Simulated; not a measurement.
**NbAs2 (C2/m): from the first guess to the electronic structure**

What volume does NbAs2 (C2/m) take, and is it a metal or an insulator at this level? The pressure is brought towards zero step by step, and the electronic structure follows.

Program: an electronic-structure code. Level of theory: DFT r²SCAN, scalar-relativistic, plane waves, PAW (the target; the first runs use scalar-relativistic PBE). These are calculated values, not measurements.

2 further runs of the same task are left out: 2 that didn't finish. Runs told in other sessions of the task aren't counted.

**Experimental background.**

From “Large Magnetoresistance in Compensated Semimetals TaAs2 and NbAs2”, 2016, arxiv:1601.06482, for a powder of NbAs2: lattice constant c 7.8212 ± 0.0002 Å.

How close the calculation comes is told below.

**1. The structure to begin with**

Symmetry: C2/m, No. 12, monoclinic system. Conventional cell: a = 9.399 Å, b = 3.407 Å, c = 7.825 Å, α = 90.00°, β = 119.42°, γ = 90.00°. Nb (site symmetry m) is surrounded by 8 As at 2.67 to 2.75 Å and 1 Nb at 3.05 Å. As (site symmetry m) is surrounded by 5 Nb at 2.71 to 2.75 Å. Around As (site symmetry m) lie 1 As at 2.45 Å and 3 Nb at 2.67 to 2.68 Å.

As a file:

```xyz
6
Lattice="4.6996 -1.7036 0.0000 4.6996 1.7036 0.0000 -3.8437 0.0000 6.8158" Properties=species:S:1:pos:R:3 pbc="T T T"
Nb    0.7241    0.0000    1.3393
Nb    4.8313    0.0000    5.4765
As    3.3985    0.0000    0.7388
As    2.1570    0.0000    6.0770
As    6.2690    0.0000    3.2171
As   -0.7136    0.0000    3.5988
```

**2. Relaxing cell and atoms (PBE, 6×6×4 mesh)**

File input.yaml:

```yaml
crystal:
  lattice:
    - [4.6995615761, -1.7036412375, 0.0]
    - [4.6995615761, 1.7036412375, 0.0]
    - [-3.8436574357, 0.0, 6.8158291359]
  atoms:
    - { symbol: Nb, position: [0.1574, 0.1574, 0.1965] }
    - { symbol: Nb, position: [0.8426, 0.8426, 0.8035] }
    - { symbol: As, position: [0.4059, 0.4059, 0.1084] }
    - { symbol: As, position: [0.5941, 0.5941, 0.8916] }
    - { symbol: As, position: [0.86, 0.86, 0.472] }
    - { symbol: As, position: [0.14, 0.14, 0.528] }
basis:
  ecutwfc: 420
  ecutrho_ratio: 4
kpoints:
  mp_grid: { grid: [6, 6, 4] }
hamiltonian:
  xc: pbe
scf:
  occupations: { method: gaussian, width: 0.05 }
output:
  forces: true
  stress: true
  eigenvalues: true
relax:
  f_tol: 0.03
  max_steps: 60
  cell: { stress_tol: 0.3 }
```

Run with:

```sh
> dft run input.yaml --threads 4 --pin off --max-ram 7168MiB --backend cpu --events-out ev --progress --plain --runs-dir out
```

The log of the run:

```text
Warning: RAYON_NUM_THREADS=4 ignored (pool sized by the plan → 4); use --threads N
Engine: dft, aarch64-unknown-linux-gnu
Pseudopotentials: kind: paw
Pseudopotential: Nb, paw, valence charge 13, recommended cutoff 420 eV (normal), Nb.paw
Pseudopotential: As, paw, valence charge 15, recommended cutoff 420 eV (normal), As.paw
Functional definition: PBE
  parameter kappa = 0.804
  parameter beta = 0.06672455060314922
  exchange = pbe_x(kappa = kappa, mu = beta*pi^2/3)
  correlation = pbe_c(beta = beta)
Crystal: 6 atoms, lattice volume = 109.140 Å³
Basis set: ecut = 420 eV, 2143 PW (Γ), exchange–correlation on 72×72×108 points (8 copies of the dense FFT grid, shifted against one another)
Bands: 52, of which v1, the nominal top of the filled ones, is band 43 counted from 1 (42 counted from 0)
Symmetry: 4 space group operations
Space group: C2/m (ITA 12), of the structure as read, at distance tolerance 4.8e-5 Å
k-points: 47 of 144
Non-local potential: Nb, projectors of the file, l = 0: 3, l = 1: 2, l = 2: 2, l = 3: 1
Non-local potential: As, projectors of the file, l = 0: 2, l = 1: 2, l = 2: 3, l = 3: 1
PAW form: soft (Blöchl's): semilocal exchange-correlation on the pseudo side does not see the compensation charge
PAW one-centre angular grid: Nb, 590 points (default); XC on 64 Gauss nodes
PAW one-centre angular grid: As, 590 points (default); XC on 64 Gauss nodes
Initial density: superposition of atomic densities (neutral atoms: chi_scale 0, normalization atom), corrected by the library's trained network
Initial wavefunctions: pseudopotential atomic-orbital guess
Functional: x = pbe(κ = 0.804, μ = 0.2195149727645171), c = pbe(β = 0.06672455060314922)
SCF iter   1: F=—  HF=-28532.326490 eV  |F-HF|=—  |Δ(HF+E_count)|=         —  Δρ=4.79e-3  dr2=1.13e-2  ethr=1.77e-3  ⟨swp⟩=6.2  Hψ=9023  notcnv=0  defer=2
preconditioner: auto → Resta (q_TF=auto, 2.622 Å⁻¹)  ε∞=7.5  [insulator: Δε(μ)=0.064 eV  Ē_g=7.633 eV  σ=0.050 eV  W_gap=0.63  n_scr=30 (ndim 8)  ℏωp=19.5 eV  f_vac=0.000  D(μ)=1.03/eV (n_scr^D=2)  ε∞_Penn≈7.5]
SCF iter   2: F=—  HF=-28532.330036 eV  |F-HF|=—  |Δ(HF+E_count)|=   3.55e-3  Δρ=2.79e-3  dr2=4.03e-3  ethr=1.32e-5  ⟨swp⟩=1.1  Hψ=2856  notcnv=0  defer=32
SCF iter   3: F=—  HF=-28532.332392 eV  |F-HF|=—  |Δ(HF+E_count)|=   2.36e-3  Δρ=2.97e-4  dr2=8.86e-5  ethr=4.69e-6  ⟨swp⟩=2.4  Hψ=3614  notcnv=0  defer=32
SCF iter   4: F=—  HF=-28532.332342 eV  |F-HF|=—  |Δ(HF+E_count)|=   5.04e-5  Δρ=1.70e-4  dr2=1.96e-5  ethr=1.03e-7  ⟨swp⟩=2.0  Hψ=4225  notcnv=0  defer=32
SCF iter   5: F=—  HF=-28532.332352 eV  |F-HF|=—  |Δ(HF+E_count)|=   1.00e-5  Δρ=3.82e-5  dr2=1.33e-6  ethr=2.28e-8  ⟨swp⟩=2.0  Hψ=4223  notcnv=0  defer=32
SCF iter   6: F=—  HF=-28532.332351 eV  |F-HF|=—  |Δ(HF+E_count)|=   7.49e-7  Δρ=1.13e-5  dr2=1.43e-7  ethr=1.54e-9  ⟨swp⟩=2.0  Hψ=4223  notcnv=0  defer=32
SCF iter   7: F=-28532.332351 eV  HF=-28532.332351 eV  |F-HF|=3.82e-8  |Δ(HF+E_count)|=   6.86e-8  Δρ=3.55e-6  dr2=1.25e-8  ethr=1.16e-10  ⟨swp⟩=8.2  Hψ=10255  notcnv=0
SCF 1 converged in 7 iterations: F = -28532.332351 eV  dr2 = 1.25e-8
relax step   1: F+E_penalty+E_count = -28532.33235084 eV  Δ(F+E_penalty+E_count) = +0.000e0 eV  max|allowed force component| = 1.614e-1 eV/Å  Δτ_max = 0.0000 Å  P = +1.262 GPa  Ω = 109.140 Å³  (7 SCF iters, dr2 threshold 1.00e-7 eV, accepted)
Crystal: 6 atoms, lattice volume = 111.696 Å³
Basis set: ecut = 420 eV, 2209 PW (Γ), exchange–correlation on 72×72×108 points (8 copies of the dense FFT grid, shifted against one another)
Initial density: handed on by an earlier stage of this run
Initial wavefunctions: those handed on with the density
iter 1 solved again at ethr=1.57e-5 eV; its pass at ethr=3.10e-3 eV (dr2=1.35e-2 eV) is discarded
SCF iter   1: F=—  HF=-28532.331679 eV  |F-HF|=—  |Δ(HF+E_count)|=         —  Δρ=2.31e-3  dr2=1.35e-2  ethr=1.57e-5  ⟨swp⟩=1.5  Hψ=11409  notcnv=0
preconditioner: auto → Resta (q_TF=auto, 2.612 Å⁻¹)  ε∞=7.5  [insulator: Δε(μ)=0.079 eV  Ē_g=7.523 eV  σ=0.050 eV  W_gap=0.73  n_scr=30 (ndim 8)  ℏωp=19.2 eV  f_vac=0.000  D(μ)=0.96/eV (n_scr^D=2)  ε∞_Penn≈7.5]
SCF iter   2: F=—  HF=-28532.329997 eV  |F-HF|=—  |Δ(HF+E_count)|=   1.68e-3  Δρ=1.22e-3  dr2=3.42e-3  ethr=1.57e-5  ⟨swp⟩=1.1  Hψ=2449  notcnv=0
SCF iter   3: F=—  HF=-28532.329497 eV  |F-HF|=—  |Δ(HF+E_count)|=   5.00e-4  Δρ=2.30e-4  dr2=6.52e-5  ethr=3.98e-6  ⟨swp⟩=2.0  Hψ=2984  notcnv=0
SCF iter   4: F=—  HF=-28532.329614 eV  |F-HF|=—  |Δ(HF+E_count)|=   1.18e-4  Δρ=4.87e-5  dr2=3.37e-6  ethr=7.58e-8  ⟨swp⟩=2.0  Hψ=4367  notcnv=0
SCF iter   5: F=—  HF=-28532.329613 eV  |F-HF|=—  |Δ(HF+E_count)|=   1.31e-6  Δρ=2.28e-5  dr2=8.07e-7  ethr=3.91e-9  ⟨swp⟩=2.0  Hψ=4369  notcnv=0
SCF iter   6: F=-28532.329613 eV  HF=-28532.329613 eV  |F-HF|=4.92e-8  |Δ(HF+E_count)|=   1.40e-7  Δρ=9.23e-6  dr2=1.21e-7  ethr=6.98e-10  ⟨swp⟩=5.2  Hψ=9721  notcnv=0
SCF 2 converged in 6 iterations: F = -28532.329613 eV  dr2 = 1.21e-7
relax step   2: F+E_penalty+E_count = -28532.32961308 eV  Δ(F+E_penalty+E_count) = +2.738e-3 eV  max|allowed force component| = 8.945e-2 eV/Å  Δτ_max = 0.0317 Å  P = -1.334 GPa  Ω = 111.696 Å³  energy of the carried Pulay correction = -4.408e-4 eV  (6 SCF iters, dr2 threshold 6.00e-7 eV, rejected (line search))
Crystal: 6 atoms, lattice volume = 110.354 Å³
Basis set: ecut = 420 eV, 2175 PW (Γ), exchange–correlation on 72×72×108 points (8 copies of the dense FFT grid, shifted against one another)
iter 1 solved again at ethr=8.99e-6 eV; its pass at ethr=3.10e-3 eV (dr2=7.73e-3 eV) is discarded
SCF iter   1: F=—  HF=-28532.340684 eV  |F-HF|=—  |Δ(HF+E_count)|=         —  Δρ=1.61e-3  dr2=8.07e-3  ethr=8.99e-6  ⟨swp⟩=1.8  Hψ=10348  notcnv=0
preconditioner: auto → Resta (q_TF=auto, 2.617 Å⁻¹)  ε∞=7.6  [insulator: Δε(μ)=0.062 eV  Ē_g=7.565 eV  σ=0.050 eV  W_gap=0.62  n_scr=30 (ndim 8)  ℏωp=19.4 eV  f_vac=0.000  D(μ)=1.07/eV (n_scr^D=2)  ε∞_Penn≈7.6]
SCF iter   2: F=—  HF=-28532.339650 eV  |F-HF|=—  |Δ(HF+E_count)|=   1.03e-3  Δρ=8.22e-4  dr2=1.97e-3  ethr=8.99e-6  ⟨swp⟩=1.1  Hψ=2448  notcnv=0
SCF iter   3: F=—  HF=-28532.339316 eV  |F-HF|=—  |Δ(HF+E_count)|=   3.34e-4  Δρ=1.46e-4  dr2=2.83e-5  ethr=2.30e-6  ⟨swp⟩=2.0  Hψ=2953  notcnv=0
SCF iter   4: F=—  HF=-28532.339320 eV  |F-HF|=—  |Δ(HF+E_count)|=   4.06e-6  Δρ=4.98e-5  dr2=3.35e-6  ethr=3.29e-8  ⟨swp⟩=2.0  Hψ=4370  notcnv=0
SCF iter   5: F=—  HF=-28532.339417 eV  |F-HF|=—  |Δ(HF+E_count)|=   9.66e-5  Δρ=1.85e-5  dr2=4.22e-7  ethr=3.90e-9  ⟨swp⟩=2.0  Hψ=4366  notcnv=0
SCF iter   6: F=—  HF=-28532.339417 eV  |F-HF|=—  |Δ(HF+E_count)|=   2.07e-7  Δρ=5.04e-6  dr2=3.52e-8  ethr=4.90e-10  ⟨swp⟩=2.0  Hψ=3145  notcnv=0
SCF iter   7: F=-28532.339417 eV  HF=-28532.339417 eV  |F-HF|=4.73e-10  |Δ(HF+E_count)|=   1.66e-8  Δρ=9.02e-7  dr2=1.00e-9  ethr=2.51e-12  ⟨swp⟩=3.0  Hψ=9614  notcnv=0
SCF 3 converged in 7 iterations: F = -28532.339417 eV  dr2 = 1.00e-9
relax step   3: F+E_penalty+E_count = -28532.33941719 eV  Δ(F+E_penalty+E_count) = -7.066e-3 eV  max|allowed force component| = 6.640e-2 eV/Å  Δτ_max = 0.0111 Å  P = -0.095 GPa  Ω = 110.354 Å³  energy of the carried Pulay correction = -2.107e-4 eV  (7 SCF iters, accepted)
Crystal: 6 atoms, lattice volume = 110.334 Å³
Basis set: ecut = 420 eV, 2173 PW (Γ), exchange–correlation on 72×72×108 points (8 copies of the dense FFT grid, shifted against one another)
iter 1 solved again at ethr=7.85e-8 eV; its pass at ethr=3.10e-3 eV (dr2=6.75e-5 eV) is discarded
SCF iter   1: F=—  HF=-28532.339732 eV  |F-HF|=—  |Δ(HF+E_count)|=         —  Δρ=2.65e-4  dr2=7.68e-5  ethr=7.85e-8  ⟨swp⟩=2.4  Hψ=10068  notcnv=0
preconditioner: auto → Resta (q_TF=auto, 2.617 Å⁻¹)  ε∞=7.5  [insulator: Δε(μ)=0.051 eV  Ē_g=7.574 eV  σ=0.050 eV  W_gap=0.53  n_scr=30 (ndim 8)  ℏωp=19.4 eV  f_vac=0.000  D(μ)=1.15/eV (n_scr^D=4)  ε∞_Penn≈7.5]
SCF iter   2: F=—  HF=-28532.339720 eV  |F-HF|=—  |Δ(HF+E_count)|=   1.16e-5  Δρ=1.48e-4  dr2=2.26e-5  ethr=7.85e-8  ⟨swp⟩=2.0  Hψ=2674  notcnv=0
SCF iter   3: F=—  HF=-28532.339715 eV  |F-HF|=—  |Δ(HF+E_count)|=   5.21e-6  Δρ=1.94e-5  dr2=3.49e-7  ethr=2.63e-8  ⟨swp⟩=2.0  Hψ=3075  notcnv=0
iter 4 did not close the SCF: its close was put off for the readings that it lacked (scf_convergence_deferred on its scf_iter line)
SCF iter   4: F=-28532.339715 eV  HF=-28532.339715 eV  |F-HF|=4.33e-9  |Δ(HF+E_count)|=   1.91e-9  Δρ=3.10e-6  dr2=8.92e-9  ethr=4.05e-10  ⟨swp⟩=2.2  Hψ=3300  notcnv=0
iter 5 did not close the SCF: its close was put off for the readings that it lacked (scf_convergence_deferred on its scf_iter line)
SCF iter   5: F=-28532.339715 eV  HF=-28532.339715 eV  |F-HF|=4.52e-9  |Δ(HF+E_count)|=   2.08e-9  Δρ=1.27e-6  dr2=2.12e-9  ethr=1.04e-11  ⟨swp⟩=2.0  Hψ=4371  notcnv=0
SCF iter   6: F=-28532.339715 eV  HF=-28532.339715 eV  |F-HF|=0.00e0  |Δ(HF+E_count)|=   1.59e-9  Δρ=4.89e-7  dr2=3.41e-10  ethr=2.46e-12  ⟨swp⟩=1.0  Hψ=7021  notcnv=0
SCF 4 converged in 6 iterations: F = -28532.339715 eV  dr2 = 3.41e-10
relax step   4: F+E_penalty+E_count = -28532.33971506 eV  Δ(F+E_penalty+E_count) = -2.979e-4 eV  max|allowed force component| = 1.403e-2 eV/Å  Δτ_max = 0.0028 Å  P = -0.027 GPa  Ω = 110.334 Å³  energy of the carried Pulay correction = -2.072e-4 eV  (6 SCF iters, dr2 threshold 2.76e-7 eV, accepted)
Initial wavefunctions: pseudopotential atomic-orbital guess (no wavefunctions were taken with the density)
iter 1 solved again at ethr=1.53e-8 eV; its pass at ethr=3.10e-3 eV (dr2=1.32e-5 eV) is discarded
SCF iter   1: F=—  HF=-28532.339831 eV  |F-HF|=—  |Δ(HF+E_count)|=         —  Δρ=2.18e-5  dr2=3.70e-8  ethr=1.53e-8  ⟨swp⟩=3.4  Hψ=15314  notcnv=0
preconditioner: auto → Resta (q_TF=auto, 2.617 Å⁻¹)  ε∞=7.5  [insulator: Δε(μ)=0.052 eV  Ē_g=7.574 eV  σ=0.050 eV  W_gap=0.53  n_scr=30 (ndim 8)  ℏωp=19.4 eV  f_vac=0.000  D(μ)=1.14/eV (n_scr^D=4)  ε∞_Penn≈7.5]
SCF iter   2: F=—  HF=-28532.339933 eV  |F-HF|=—  |Δ(HF+E_count)|=   1.02e-4  Δρ=1.16e-5  dr2=1.63e-8  ethr=4.30e-11  ⟨swp⟩=2.0  Hψ=4385  notcnv=0
SCF iter   3: F=—  HF=-28532.339934 eV  |F-HF|=—  |Δ(HF+E_count)|=   4.42e-7  Δρ=3.83e-6  dr2=2.22e-9  ethr=1.89e-11  ⟨swp⟩=2.9  Hψ=4441  notcnv=0
iter 4 did not close the SCF: its close was put off for the readings that it lacked (scf_convergence_deferred on its scf_iter line)
SCF iter   4: F=-28532.339934 eV  HF=-28532.339934 eV  |F-HF|=1.46e-10  |Δ(HF+E_count)|=   4.48e-8  Δρ=3.36e-7  dr2=7.10e-11  ethr=2.58e-12  ⟨swp⟩=3.0  Hψ=4536  notcnv=0
iter 5 did not close the SCF: its close was put off for the readings that it lacked (scf_convergence_deferred on its scf_iter line)
SCF iter   5: F=-28532.339934 eV  HF=-28532.339934 eV  |F-HF|=7.28e-12  |Δ(HF+E_count)|=  1.89e-10  Δρ=5.59e-8  dr2=2.69e-12  ethr=1.00e-12  ⟨swp⟩=1.0  Hψ=2444  notcnv=0
iter 6 did not close the SCF: its close was put off for the readings that it lacked (scf_convergence_deferred on its scf_iter line)
SCF iter   6: F=-28532.339934 eV  HF=-28532.339934 eV  |F-HF|=1.09e-11  |Δ(HF+E_count)|=  3.64e-12  Δρ=1.26e-8  dr2=2.18e-13  ethr=1.00e-12  ⟨swp⟩=1.0  Hψ=2444  notcnv=0
iter 7 did not close the SCF: its close was put off for the readings that it lacked (scf_convergence_deferred on its scf_iter line)
SCF iter   7: F=-28532.339934 eV  HF=-28532.339934 eV  |F-HF|=1.09e-11  |Δ(HF+E_count)|=  1.46e-11  Δρ=6.38e-9  dr2=4.12e-14  ethr=1.00e-12  ⟨swp⟩=1.0  Hψ=2444  notcnv=0
SCF iter   8: F=-28532.339934 eV  HF=-28532.339934 eV  |F-HF|=7.28e-12  |Δ(HF+E_count)|=  3.64e-12  Δρ=2.49e-9  dr2=7.13e-15  ethr=1.00e-12  ⟨swp⟩=1.0  Hψ=5076  notcnv=0
SCF 5 converged in 8 iterations: F = -28532.339934 eV  dr2 = 7.13e-15
relax step   5: F+E_penalty+E_count = -28532.33993394 eV  Δ(F+E_penalty+E_count) = -2.189e-4 eV  max|allowed force component| = 1.404e-2 eV/Å  Δτ_max = 0.0000 Å  P = -0.026 GPa  Ω = 110.334 Å³  stress off target by 6.97e-2 GPa  SCF on the basis re-selected at this cell (its energy is not comparable with the rows above)  (8 SCF iters)
basis re-selected at this cell: Δ(F+E_penalty+E_count) = -2.189e-4 eV, ΔP = +0.001 GPa vs the last step (what re-selecting the basis moved, of the pressure what is left beyond the Pulay correction that the steps carried, after the strain that the cell walked since its last selection, with what the two solves' SCF thresholds leave and, on support functions, any second-order correction that the steps lacked; it is no measure of the basis error at this ecutwfc). This SCF's stress stands 6.97e-2 GPa from its target on what of the cell is left free (relax.cell.stress_tol is 3.00e-1 GPa) and its largest allowed force component is 1.40e-2 eV/Å (relax.f_tol is 3.00e-2 eV/Å): within both
SCF converged after 8 iterations
Free energy (F): -28532.339934 eV
Harris-Foulkes:  -28532.339934 eV  (|F-HF|=7.28e-12)
Internal energy: -28532.338508 eV  (E = F + TS)
E sigma→0 (E₀):  -28532.339221 eV
Entropy (-TS):   -0.001426 eV (-0.238 meV/atom)
Fermi energy:    14.223416 eV
--- Per-component energies (eV) ---
  E_band       = -930.218326
  E_kinetic    = 1202.606081
  E_local      = -7470.934171  (includes V_loc(G=0)·N_el)
  E_nonlocal   = -2442.409083
  E_hartree    = 3907.712683
  E_xc         = -669.974193
  E_vxc        = -746.009687  (∫ρ·V_xc dr)
  E_paw        = -13488.887942  (= ΣΔE_a)
  E_vpaw       = 711.103117  (= ΣTr[D̂ρ^β])
  E_aug_tail   = 0.000046  (compensation charges beyond the density's cutoff)
  E_ewald      = -9570.451930
  E_smearing   = -0.001426  (= −TS)
  E_closure    = 0.000000  (closes the sum)
  Σ components = -28532.339934   (vs F -28532.339934, Δ=0.00e0)
--- Forces (eV/Å), atoms counted from 1 ---
  atom   1  Nb    -0.00597698     0.00000000    -0.00471238
  atom   2  Nb     0.00597698    -0.00000000     0.00471238
  atom   3  As    -0.01043535     0.00000000     0.00543737
  atom   4  As     0.01043535    -0.00000000    -0.00543737
  atom   5  As    -0.01404177     0.00000000     0.00021746
  atom   6  As     0.01404177    -0.00000000    -0.00021746
  max |Σ_I F_I| component: 1.73e-18 eV/Å
--- Stress (GPa, compression-positive) ---
        0.047324      -0.000000      -0.017903
       -0.000000      -0.058574      -0.000000
       -0.017903      -0.000000      -0.066978
  P = ⅓ Tr σ = -0.0261 GPa (-0.261 kbar)
--- Band table (eV; the first three rows and the last of 47) ---
  k-point 0: bands = ["-40.7413", "-40.7150", "-21.3702", "-21.3165", "-21.3162", "-21.2976", "-21.2689", "-21.2383", "-21.2220", "-21.2215", "-21.2146", "-21.1930", "-21.0767", "-21.0657", "-21.0624", "-21.0605", "-21.0450", "-21.0367", "-21.0346", "-21.0336", "-21.0281", "-21.0142", "-16.9685", "-16.8632", "-16.8351", "-16.7582", "-16.7309", "-16.6651", "0.6240", "2.4514", "4.1895", "5.7239", "8.4547", "9.2496", "9.7210", "11.6608", "12.3778", "12.3975", "12.5339", "12.5421", "13.1891", "13.3999", "14.0033", "15.0480", "15.4188", "16.1881", "17.0144", "17.1332", "17.7145", "17.8032", "18.8064", "19.2421"]
  k-point 1: bands = ["-40.7412", "-40.7152", "-21.3702", "-21.3165", "-21.3162", "-21.2977", "-21.2689", "-21.2383", "-21.2220", "-21.2216", "-21.2146", "-21.1930", "-21.0766", "-21.0657", "-21.0624", "-21.0605", "-21.0450", "-21.0367", "-21.0346", "-21.0335", "-21.0281", "-21.0142", "-16.9604", "-16.8675", "-16.8338", "-16.7593", "-16.7298", "-16.6705", "0.7791", "2.1010", "4.3458", "5.7335", "8.6293", "9.5257", "9.7047", "11.6261", "11.7860", "12.2351", "12.5891", "12.7047", "13.3930", "13.4443", "13.5879", "15.1114", "15.7158", "15.8782", "16.8863", "16.9616", "17.7197", "17.8694", "18.8414", "19.1193"]
  k-point 2: bands = ["-40.7410", "-40.7154", "-21.3702", "-21.3165", "-21.3162", "-21.2977", "-21.2689", "-21.2383", "-21.2221", "-21.2216", "-21.2146", "-21.1929", "-21.0766", "-21.0657", "-21.0624", "-21.0605", "-21.0450", "-21.0367", "-21.0346", "-21.0335", "-21.0281", "-21.0143", "-16.9513", "-16.8726", "-16.8325", "-16.7604", "-16.7287", "-16.6760", "1.0371", "1.6863", "4.4599", "5.7394", "8.9698", "9.4079", "10.1435", "10.8594", "12.2260", "12.2269", "12.2983", "12.5838", "12.9466", "13.6868", "14.0554", "14.3375", "16.2453", "16.3355", "16.3439", "16.9005", "17.4285", "17.8520", "18.8777", "18.9173"]
  k-point 46: bands = ["-40.7409", "-40.7151", "-21.3786", "-21.3509", "-21.2873", "-21.2810", "-21.2590", "-21.2515", "-21.2257", "-21.2184", "-21.2044", "-21.2013", "-21.0738", "-21.0673", "-21.0632", "-21.0604", "-21.0446", "-21.0375", "-21.0361", "-21.0360", "-21.0238", "-21.0138", "-16.9665", "-16.8844", "-16.8301", "-16.7614", "-16.7312", "-16.6663", "2.2169", "2.2513", "3.4069", "3.6147", "8.7204", "8.9138", "11.8733", "12.4362", "12.4481", "12.4742", "12.5888", "13.3049", "13.5159", "13.5528", "14.3336", "14.8000", "15.3711", "15.5853", "16.2069", "17.1401", "17.1402", "17.3177", "17.9732", "18.5158"]
--- Relaxed structure (4 steps of the walk, 3 accepted, 1 SCFs on fresh bases) ---
  F+E_penalty+E_count = -28532.33993394 eV   max|allowed force component| = 1.404e-2 eV/Å   (the final SCF, on the basis selected at the relaxed cell)
  cell:  # Å, volume = 110.3337 Å³
    - [4.715846671879689, -1.7070327249349084, -0.0024478635721624925]
    - [4.715846671879689, 1.7070327249349084, -0.0024478635721624925]
    - [-3.8605267857567624, 0.0, 6.854938364347031]
  atoms:
    - { symbol: Nb, position: [0.15699883472481896, 0.15699883472481896, 0.19596561076114394] }
    - { symbol: Nb, position: [0.843001165275181, 0.843001165275181, 0.8040343892388557] }
    - { symbol: As, position: [0.40549695985285106, 0.40549695985285106, 0.10683262975369316] }
    - { symbol: As, position: [0.5945030401471489, 0.5945030401471489, 0.8931673702463065] }
    - { symbol: As, position: [0.858671766258145, 0.858671766258145, 0.47168105056368514] }
    - { symbol: As, position: [0.14132823374185488, 0.14132823374185488, 0.5283189494363145] }
```

Run time: 20 s. Hardware: 4 threads of Arm Neoverse V1, shared host; peak memory 0.61 GiB.

Relaxation path:

| step | energy from step 1 (meV/atom) | largest force component (eV/Å) | pressure (GPa) | volume (Å³/atom) |
| --- | --- | --- | --- | --- |
| 1 | 0.0 | 0.161 | 1.26 | 18.190 |
| 2 | 0.5 | 0.089 | -1.33 | 18.616 |
| 3 | -1.2 | 0.066 | -0.10 | 18.392 |
| 4 | -1.2 | 0.014 | -0.03 | 18.389 |
| 5 | -1.3 | 0.014 | -0.03 | 18.389 |

Step 1 is the start. Step 2 was tried and not accepted. Step 5 repeats the geometry before it on a plane-wave basis chosen anew for the final cell, which leaves the energy as it was. The run keeps the 4 symmetry operations that it found, so it can't reach a distortion that breaks them.

Read off: volume 18.389 Å³/atom, pressure -0.03 GPa, metallic.

(Continued in part 2 of 4.)
